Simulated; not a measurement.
# ZrHO+ (singlet): PBE, r2SCAN, PBE0, B3LYP, wB97M-V, B2PLYP, RPA-PBE over vertical gaps between states, def2-SVP

How well do these functionals follow the top wave-function level for ZrHO+ (singlet) over vertical gaps between states?

Method: def2-SVP, all electrons in the functionals, frozen cores in the correlation of double hybrids and RPA; program: unnamed code, Gaussian basis.

Plan: PBE, r2SCAN, PBE0, B3LYP, wB97M-V, B2PLYP, RPA-PBE, at charge 1, singlet; charge 1, triplet.

9 further runs of the same task are left out: 6 for a known fault of the program, 3 set aside as unsound or not needed.

### Step 1. What is computed

The geometry is a PBE0/def2-TZVP stationary point (not a proven minimum). No spin-orbit coupling is included. Elements past krypton take def2 core potentials.

3 atoms, charge 1, spin multiplicity 1.

Atoms are counted from 1 here; the program's logs count them from 0.

Bond lengths: Zr1–O2 1.796 Å, O2–H3 0.968 Å. Angles: Zr1–O2–H3 180.0°.

No dispersion term is added; wB97M-V holds VV10 nonlocal correlation. B3LYP takes the VWN-RPA correlation.

The geometry shown and the zero of energy belong to the point charge 1, singlet. The yardstick, UCCSD(T), and other wave-function levels (R restricted, U unrestricted, valence and pair active spaces) come from earlier runs.

### Step 2. PBE, charge 1, singlet

File in.yaml:

```yaml
crystal:
  periodic: [false, false, false]
  atoms:
    - {symbol: Zr, position_ang: [0.000000, 0.000000, 1.520100]}
    - {symbol: O, position_ang: [0.000000, 0.000000, -0.275900]}
    - {symbol: H, position_ang: [0.000000, 0.000000, -1.244200]}
basis:
  gaussian: {orbitals: def2-SVP}
total_charge: 1
magnetization: {spin_polarized: true, initial_magnetization: 0}
hamiltonian: {xc: {name: PBE}}
output: {orbitals: {seedname: orbitals}}
```

The run is started by

```sh
$ dft run in.yaml --threads 1 --pin off --events-out ev --progress --plain --max-ram 2560MiB --backend cpu
```

Standard output:

```text
Functional definition: PBE
  name "PBE"
  cite "Perdew, Burke & Ernzerhof, Phys. Rev. Lett. 77, 3865 (1996) doi:10.1103/PhysRevLett.77.3865"
  parent pbe
  parameter kappa = 0.804
  parameter beta = 0.06672455060314922
  exchange = pbe_x(kappa = kappa, mu = beta*pi^2/3)
  correlation = pbe_c(beta = beta)
479 factors; their error is unknown
mean field evaluation 1: about -3300.7743 eV, gradient 8.5e1 eV
mean field evaluation 2: about -3031.0571 eV, gradient 1.6e2 eV
mean field evaluation 4: about -3318.9541 eV, gradient 5.1e1 eV
mean field evaluation 8: about -3330.5665 eV, gradient 8.1e0 eV
mean field evaluation 16: about -3331.3482 eV, gradient 1.5e-5 eV
mean field evaluation 32: about -3332.0772 eV, gradient 1.3e0 eV
mean field evaluation 64: about -3331.7730 eV, gradient 4.0e-2 eV
mean field evaluation 96: about -3332.1840 eV, gradient 1.2e-5 eV
mean field evaluation 128: about -3332.0970 eV, gradient 8.5e-1 eV
mean field evaluation 160: about -3331.7679 eV, gradient 3.0e0 eV
mean field -3332.18399038 eV, -122.4555030109 hartree, gradient 1.7e-5 eV, S^2 0.988734; 16 other end points of the search recorded, 0 dependent functions left out
reference -3332.18403769 eV, -122.4555047497 hartree; 10, 10 occupied and 40, 40 virtual orbitals, 479 factors
Total energy: -3332.18403769 eV, -122.4555047497 hartree
```

It took 12 s on 1 thread of AMD EPYC 7R13, shared host.

From the report: ⟨S²⟩ of the determinant 0.989 (pure singlet: 0.00). The determinant is far from a pure spin state, so its energy mixes those of several spin states (harmless only where they are near-degenerate, as at dissociation).

### Step 3. PBE, charge 1, triplet

Changes to in.yaml since step 2:

```diff
@@ -9,3 +9,3 @@
 total_charge: 1
-magnetization: {spin_polarized: true, initial_magnetization: 0}
+magnetization: {spin_polarized: true, initial_magnetization: 2}
 hamiltonian: {xc: {name: PBE}}
```

Launched as before.

Standard output:

```text
Functional definition: PBE
  name "PBE"
  cite "Perdew, Burke & Ernzerhof, Phys. Rev. Lett. 77, 3865 (1996) doi:10.1103/PhysRevLett.77.3865"
  parent pbe
  parameter kappa = 0.804
  parameter beta = 0.06672455060314922
  exchange = pbe_x(kappa = kappa, mu = beta*pi^2/3)
  correlation = pbe_c(beta = beta)
479 factors; their error is unknown
mean field evaluation 1: about -3302.3625 eV, gradient 8.4e1 eV
mean field evaluation 2: about -3027.4020 eV, gradient 1.6e2 eV
mean field evaluation 4: about -3326.6497 eV, gradient 3.1e1 eV
mean field evaluation 8: about -3332.3722 eV, gradient 1.4e0 eV
mean field evaluation 16: about -3332.3670 eV, gradient 1.3e-4 eV
mean field evaluation 32: about -3329.5362 eV, gradient 1.5e-4 eV
mean field evaluation 64: about -3331.0914 eV, gradient 9.4e-4 eV
mean field evaluation 96: about -3332.2560 eV, gradient 1.4e0 eV
mean field -3332.36699176 eV, -122.4622281878 hartree, gradient 8.6e-6 eV, S^2 2.003980; 9 other end points of the search recorded, 0 dependent functions left out
reference -3332.36704076 eV, -122.4622299886 hartree; 11, 9 occupied and 39, 41 virtual orbitals, 479 factors
Total energy: -3332.36704076 eV, -122.4622299886 hartree
```

Run time: 7 s. Hardware: 1 thread of AMD EPYC 7R13, shared host.

From the report: ⟨S²⟩ of the determinant 2.004 (pure triplet: 2.00).

From charge 1, singlet: -0.183 eV.

### Step 4. r2SCAN, charge 1, singlet

Changes to in.yaml since step 3:

```diff
@@ -9,4 +9,3 @@
 total_charge: 1
-magnetization: {spin_polarized: true, initial_magnetization: 2}
-hamiltonian: {xc: {name: PBE}}
-output: {orbitals: {seedname: orbitals}}
+magnetization: {spin_polarized: true, initial_magnetization: 0}
+hamiltonian: {xc: {name: r2SCAN}}
```

Launched as before.

Standard output, shortened:

```text
Functional definition: r2SCAN
  name "r2SCAN"
  cite "Furness, Kaplan, Ning, Perdew & Sun, J. Phys. Chem. Lett. 11, 8208 (2020) doi:10.1021/acs.jpclett.0c02405"
  cite "Furness, Kaplan, Ning, Perdew & Sun, J. Phys. Chem. Lett. 11, 9248 (2020) doi:10.1021/acs.jpclett.0c03077"
  parent r2scan
[...]
479 factors; their error is unknown
[...]
mean field -3333.63129036 eV, -122.5086903041 hartree, gradient 1.6e-5 eV, S^2 0.999738; 13 other end points of the search recorded, 0 dependent functions left out
reference -3333.63131781 eV, -122.5086913130 hartree; 10, 10 occupied and 40, 40 virtual orbitals, 479 factors
Total energy: -3333.63131781 eV, -122.5086913130 hartree
```

Wall time 22 s (1 thread of AMD EPYC 7R13, shared host).

From the report: ⟨S²⟩ of the determinant 1.000 (pure singlet: 0.00). The determinant is far from a pure spin state, so its energy mixes those of several spin states (harmless only where they are near-degenerate, as at dissociation).

### Step 5. r2SCAN, charge 1, triplet

Changes to in.yaml since step 4:

```diff
@@ -9,3 +9,3 @@
 total_charge: 1
-magnetization: {spin_polarized: true, initial_magnetization: 0}
+magnetization: {spin_polarized: true, initial_magnetization: 2}
 hamiltonian: {xc: {name: r2SCAN}}
```

The command is unchanged.

Standard output, shortened:

```text
Functional definition: r2SCAN
  name "r2SCAN"
  cite "Furness, Kaplan, Ning, Perdew & Sun, J. Phys. Chem. Lett. 11, 8208 (2020) doi:10.1021/acs.jpclett.0c02405"
  cite "Furness, Kaplan, Ning, Perdew & Sun, J. Phys. Chem. Lett. 11, 9248 (2020) doi:10.1021/acs.jpclett.0c03077"
  parent r2scan
[...]
479 factors; their error is unknown
[...]
mean field -3333.85541466 eV, -122.5169267204 hartree, gradient 1.9e-6 eV, S^2 2.006122; 7 other end points of the search recorded, 0 dependent functions left out
reference -3333.85544324 eV, -122.5169277709 hartree; 11, 9 occupied and 39, 41 virtual orbitals, 479 factors
Total energy: -3333.85544324 eV, -122.5169277709 hartree
```

It took 18 s on 1 thread of AMD EPYC 7R13, shared host.

From the report: ⟨S²⟩ of the determinant 2.006 (pure triplet: 2.00).

From charge 1, singlet: -0.224 eV.

### Step 6. PBE0, charge 1, singlet

Changes to in.yaml since step 5:

```diff
@@ -9,3 +9,4 @@
 total_charge: 1
-magnetization: {spin_polarized: true, initial_magnetization: 2}
-hamiltonian: {xc: {name: r2SCAN}}
+magnetization: {spin_polarized: true, initial_magnetization: 0}
+hamiltonian: {xc: {name: PBE0}}
+output: {orbitals: {seedname: orbitals}}
```

Same command.

Standard output, shortened:

```text
Functional definition: PBE0
  name "PBE0"
  cite "Adamo & Barone, J. Chem. Phys. 110, 6158 (1999) doi:10.1063/1.478522"
  cite "Perdew, Burke & Ernzerhof, Phys. Rev. Lett. 77, 3865 (1996) doi:10.1103/PhysRevLett.77.3865"
  parent pbe
[...]
511 factors; integrals over basis functions are off by at most 1.1e-3 eV
[...]
mean field -3331.49367001 eV, -122.4301342053 hartree, gradient 2.8e-5 eV, S^2 0.999667; 12 other end points of the search recorded, 0 dependent functions left out
reference -3331.49370647 eV, -122.4301355453 hartree; 10, 10 occupied and 40, 40 virtual orbitals, 511 factors
Total energy: -3331.49370647 eV, -122.4301355453 hartree
```

It took 11 s on 1 thread of AMD EPYC 7R13, shared host.

From the report: ⟨S²⟩ of the determinant 1.000 (pure singlet: 0.00). The determinant is far from a pure spin state, so its energy mixes those of several spin states (harmless only where they are near-degenerate, as at dissociation).

### Step 7. PBE0, charge 1, triplet

Changes to in.yaml since step 6:

```diff
@@ -9,3 +9,3 @@
 total_charge: 1
-magnetization: {spin_polarized: true, initial_magnetization: 0}
+magnetization: {spin_polarized: true, initial_magnetization: 2}
 hamiltonian: {xc: {name: PBE0}}
```

The command is unchanged.

Standard output, shortened:

```text
Functional definition: PBE0
  name "PBE0"
  cite "Adamo & Barone, J. Chem. Phys. 110, 6158 (1999) doi:10.1063/1.478522"
  cite "Perdew, Burke & Ernzerhof, Phys. Rev. Lett. 77, 3865 (1996) doi:10.1103/PhysRevLett.77.3865"
  parent pbe
[...]
511 factors; integrals over basis functions are off by at most 1.1e-3 eV
[...]
mean field -3331.73640937 eV, -122.4390547123 hartree, gradient 1.2e-5 eV, S^2 2.004266; 6 other end points of the search recorded, 0 dependent functions left out
reference -3331.73644655 eV, -122.4390560788 hartree; 11, 9 occupied and 39, 41 virtual orbitals, 511 factors
Total energy: -3331.73644655 eV, -122.4390560788 hartree
```

It took 9 s on 1 thread of AMD EPYC 7R13, shared host.

From the report: ⟨S²⟩ of the determinant 2.004 (pure triplet: 2.00).

From charge 1, singlet: -0.243 eV.

### Step 8. B3LYP, charge 1, singlet

Changes to in.yaml since step 7:

```diff
@@ -9,4 +9,3 @@
 total_charge: 1
-magnetization: {spin_polarized: true, initial_magnetization: 2}
-hamiltonian: {xc: {name: PBE0}}
-output: {orbitals: {seedname: orbitals}}
+magnetization: {spin_polarized: true, initial_magnetization: 0}
+hamiltonian: {xc: {name: B3LYP}}
```

Launched as before.

Standard output, shortened:

```text
Functional definition: B3LYP
  name "B3LYP"
  cite "Stephens, Devlin, Chabalowski & Frisch, J. Phys. Chem. 98, 11623 (1994) doi:10.1021/j100096a001"
  cite "Becke, Phys. Rev. A 38, 3098 (1988) doi:10.1103/PhysRevA.38.3098"
  cite "Lee, Yang & Parr, Phys. Rev. B 37, 785 (1988) doi:10.1103/PhysRevB.37.785"
  cite "Vosko, Wilk & Nusair, Can. J. Phys. 58, 1200 (1980) doi:10.1139/p80-159"
[...]
523 factors; their error is unknown
[...]
mean field -3334.45201458 eV, -122.5388513630 hartree, gradient 2.1e-5 eV, S^2 0.993378; 11 other end points of the search recorded, 0 dependent functions left out
reference -3334.45222029 eV, -122.5388589229 hartree; 10, 10 occupied and 40, 40 virtual orbitals, 523 factors
Total energy: -3334.45222029 eV, -122.5388589229 hartree
```

Run time: 12 s. Hardware: 1 thread of AMD EPYC 7R13, shared host.

From the report: ⟨S²⟩ of the determinant 0.993 (pure singlet: 0.00). The determinant is far from a pure spin state, so its energy mixes those of several spin states (harmless only where they are near-degenerate, as at dissociation).

### Step 9. B3LYP, charge 1, triplet

Changes to in.yaml since step 8:

```diff
@@ -9,3 +9,3 @@
 total_charge: 1
-magnetization: {spin_polarized: true, initial_magnetization: 0}
+magnetization: {spin_polarized: true, initial_magnetization: 2}
 hamiltonian: {xc: {name: B3LYP}}
```

The command is unchanged.

Standard output, shortened:

```text
Functional definition: B3LYP
  name "B3LYP"
  cite "Stephens, Devlin, Chabalowski & Frisch, J. Phys. Chem. 98, 11623 (1994) doi:10.1021/j100096a001"
  cite "Becke, Phys. Rev. A 38, 3098 (1988) doi:10.1103/PhysRevA.38.3098"
  cite "Lee, Yang & Parr, Phys. Rev. B 37, 785 (1988) doi:10.1103/PhysRevB.37.785"
  cite "Vosko, Wilk & Nusair, Can. J. Phys. 58, 1200 (1980) doi:10.1139/p80-159"
[...]
523 factors; their error is unknown
[...]
mean field -3334.62980650 eV, -122.5453850955 hartree, gradient 1.4e-5 eV, S^2 2.002393; 6 other end points of the search recorded, 0 dependent functions left out
reference -3334.63001230 eV, -122.5453926587 hartree; 11, 9 occupied and 39, 41 virtual orbitals, 523 factors
Total energy: -3334.63001230 eV, -122.5453926587 hartree
```

It took 5 s on 1 thread of AMD EPYC 7R13, shared host.

From the report: ⟨S²⟩ of the determinant 2.002 (pure triplet: 2.00).

From charge 1, singlet: -0.178 eV.

(Part 1 of 2 ends here.)
